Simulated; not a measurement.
# NbP2: debugging inputs, part 3 of 3

The task, for NbP2: alter the input in ways that users do by mistake, and trace each outcome to its cause.

DFT PBE, scalar-relativistic, plane waves, PAW. The steps go on from the part before.

The input of step 2, to which the differences refer:

```yaml
crystal:
  lattice:
    - [4.4440017392, -1.6518649596, 0.0]
    - [4.4440017392, 1.6518649596, 0.0]
    - [-3.6822424675, 0.0, 6.6228937678]
  atoms:
    - { symbol: Nb, position: [0.84014981, 0.84014981, 0.79883344] }
    - { symbol: Nb, position: [0.15985019, 0.15985019, 0.20116656] }
    - { symbol: P, position: [0.59729157, 0.59729157, 0.90151873] }
    - { symbol: P, position: [0.40270843, 0.40270843, 0.09848127] }
    - { symbol: P, position: [0.13267672, 0.13267672, 0.52639047] }
    - { symbol: P, position: [0.86732328, 0.86732328, 0.47360953] }
basis:
  ecutwfc: 420
kpoints:
  mp_grid: { grid: [12, 12, 6] }
hamiltonian:
  xc: pbe
scf:
  occupations: { method: gaussian, width: 0.1 }
output:
  forces: true
  stress: true
  eigenvalues: true
  populations: true
  write_density: true
  write_potential: true
  elf: true
  volumetric_format: npy
```

### 5 Trial 2: an altered input

Edit input.yaml of step 2 so:

```diff
@@ -18,2 +18,3 @@
   xc: pbe
+  functional: pbe
 scf:
@@ -24,6 +25 @@
   eigenvalues: true
-  populations: true
-  write_density: true
-  write_potential: true
-  elf: true
-  volumetric_format: npy
```

The run is started by

```bash
$ dft run input.yaml --threads 1 --pin off --max-ram 2560MiB --backend cpu --events-out ev --progress --plain --runs-dir out
```

What it wrote:

```text
Error: YAML parse error: error: line 19 column 3: unknown field `functional`, expected one of xc, dispersion, noncollinear_xc, pseudopotentials, hubbard, deformation_potential_offset, integrals
  --> <input>:19:3
   |
17 | hamiltonian:
18 |   xc: pbe
19 |   functional: pbe
   |   ^ unknown field `functional`, expected one of xc, dispersion, noncollinear_xc, pseudopotentials, hubbard, deformation_potential_offset, integrals
20 | scf:
21 |   occupations: { method: gaussian, width: 0.1 }
   |
```

Run time: 0.02 s. Hardware: 1 thread of AMD EPYC 9R45 (Zen 5), shared host; peak memory 0.029 GiB.

What went wrong: The input was turned down. The fault is a key that the program doesn't know. The parser takes only the keys that it knows. Remedy: the key removed, its setting being given under the right name.

### 6 Trial 3: the input is changed

Edit input.yaml of step 2 so:

```diff
@@ -20,2 +20,3 @@
   occupations: { method: gaussian, width: 0.1 }
+  max_iter: 2
 output:
@@ -24,6 +25 @@
   eigenvalues: true
-  populations: true
-  write_density: true
-  write_potential: true
-  elf: true
-  volumetric_format: npy
```

The run is started by

```bash
$ dft run input.yaml --threads 1 --pin off --max-ram 2560MiB --backend cpu --events-out ev --progress --plain --runs-dir out
```

What it wrote:

```text
Warning: RAYON_NUM_THREADS=1 ignored (pool sized by the plan → 1); use --threads N
Engine: dft, x86_64-unknown-linux-gnu
Pseudopotentials: kind: paw
Pseudopotential: Nb, paw, valence charge 13, recommended cutoff 420 eV (normal), Nb.paw
Pseudopotential: P, paw, valence charge 5, recommended cutoff 420 eV (normal), P.paw
Functional definition: PBE
  parameter kappa = 0.804
  parameter beta = 0.06672455060314922
  exchange = pbe_x(kappa = kappa, mu = beta*pi^2/3)
  correlation = pbe_c(beta = beta)
Crystal: 6 atoms, lattice volume = 97.236 Å³
Basis set: ecut = 420 eV, 1899 PW (Γ), exchange–correlation on 64×64×108 points (8 copies of the dense FFT grid, shifted against one another)
Bands: 29, of which v1, the nominal top of the filled ones, is band 23 counted from 1 (22 counted from 0)
Symmetry: 4 space group operations
Space group: C2/m (ITA 12), of the structure as read, at distance tolerance 4.6e-5 Å
k-points: 242 of 864
Non-local potential: Nb, projectors of the file, l = 0: 3, l = 1: 2, l = 2: 2, l = 3: 1
Non-local potential: P, projectors of the file, l = 0: 2, l = 1: 2, l = 2: 2
PAW form: soft (Blöchl's): semilocal exchange-correlation on the pseudo side does not see the compensation charge
PAW one-centre angular grid: Nb, 590 points (default); XC on 64 Gauss nodes
PAW one-centre angular grid: P, 110 points (default); XC on 64 Gauss nodes
Initial density: superposition of atomic densities (neutral atoms: chi_scale 0, normalization atom), corrected by the library's trained network
Initial wavefunctions: pseudopotential atomic-orbital guess
Functional: x = pbe(κ = 0.804, μ = 0.2195149727645171), c = pbe(β = 0.06672455060314922)
SCF iter   1: F=—  HF=-12131.629584 eV  |F-HF|=—  |Δ(HF+E_count)|=         —  Δρ=5.58e-3  dr2=2.30e-2  ethr=1.77e-3  ⟨swp⟩=4.6  Hψ=73103  notcnv=0
preconditioner: auto → Kerker (q_TF=auto, 2.408 Å⁻¹)  [metal: Δε(μ)=0.020 eV  Ē_g=7.121 eV  σ=0.100 eV  W_gap=0.11  n_scr=20 (ndim 8)  ℏωp=20.6 eV  f_vac=0.000  D(μ)=0.28/eV (n_scr^D=0)]
SCF iter   2: F=—  HF=-12131.633129 eV  |F-HF|=—  |Δ(HF+E_count)|=   3.54e-3  Δρ=3.23e-3  dr2=9.09e-3  ethr=5.00e-5  ⟨swp⟩=3.4  Hψ=35894  notcnv=0
Error: did not converge after 2 iterations: dr2 = 9.09e-3 (threshold 1.00e-7), under the density mixer `msr1`, which `scf.mixing.algorithm: auto` chose by the deck's other keys (type `scf.mixing.algorithm: msr1` to keep it); raise `scf.max_iter`, which need not help a stalled SCF, or adjust the mixing (`scf.mixing`) or, under a smearing, its width (`scf.occupations.width`, in either direction: another width is another result); this SCF holds its density and magnetisation to the symmetry operations that it keeps, and cannot end on a state that breaks one of them: if the state sought breaks one, re-run with `crystal.symmetry.detect: false`, without `crystal.symmetry.time_reversal: true`, on a non-collinear deck whose state breaks time reversal, with `crystal.symmetry.time_reversal: false` beside it (there exact exchange or a DFT+U term alone can polarise the run; a magnetic state wants starting moments), where the deck allows it (that run may end on another state, and need not converge either); this run sums exchange and correlation on more points than the dense box has (`basis.xc_grid`), where a deck that converges on the dense box may not converge: try another level (where the key is left out runs that use forces, runs that use the stress, dielectric runs by a finite field, finite-displacement phonons, runs of phonons.displacement_patterns under a GGA or a meta-GGA, phonons by method: dfpt, dielectric runs by the response, runs on support functions, runs on PAW files under a meta-GGA or a hybrid on one, runs at kind: all_electron or under a hybrid on a GGA, runs under a text's formulas of a gradient, and runs on PAW files that evaluate rPW86 or Becke's exchange or LYP's correlation can take a finer level, which can go by the root key accuracy; a number is taken as typed), or, where it is served, `1`, the dense box, on which forces and the stress change with where the atoms sit on the grid; a lower level also moves a field's Born charges, by the response (dielectric, § Limitations, in the input reference) or by a finite field; under a meta-GGA, try another mixer (`scf.mixing.algorithm: anderson` or `broyden`); mind that the stability of the state on which such a run converges can go unchecked at the default of `scf.lower_state_search`; see `basis.xc_grid`, Limitations — the other mixer that `auto` picks from is left to try (`scf.mixing.algorithm: broyden`); it can need more iterations, either can converge an SCF that the other leaves open, and the two can end on different states; the input reference at `scf.mixing.algorithm` says more, and from which start to try it
```

Run time: 7.9 s. Hardware: 1 thread of AMD EPYC 9R45 (Zen 5), shared host; peak memory 0.74 GiB.

What went wrong: The run did not converge. The fault is too few SCF iterations allowed. The limit came before the density residual met its threshold. The cure is a higher limit, or the default one.

### 7 Outcome

What follows sums up all 3 parts.

```
quantity                                             value
 trial 1  a relaxation cut at too few steps: not converged
 trial 2      a key that the program doesn't know: refused
 trial 3     too few SCF iterations allowed: not converged
```

Of the 3 altered inputs in this session: 1 refused and 2 not converged or ended by an error.
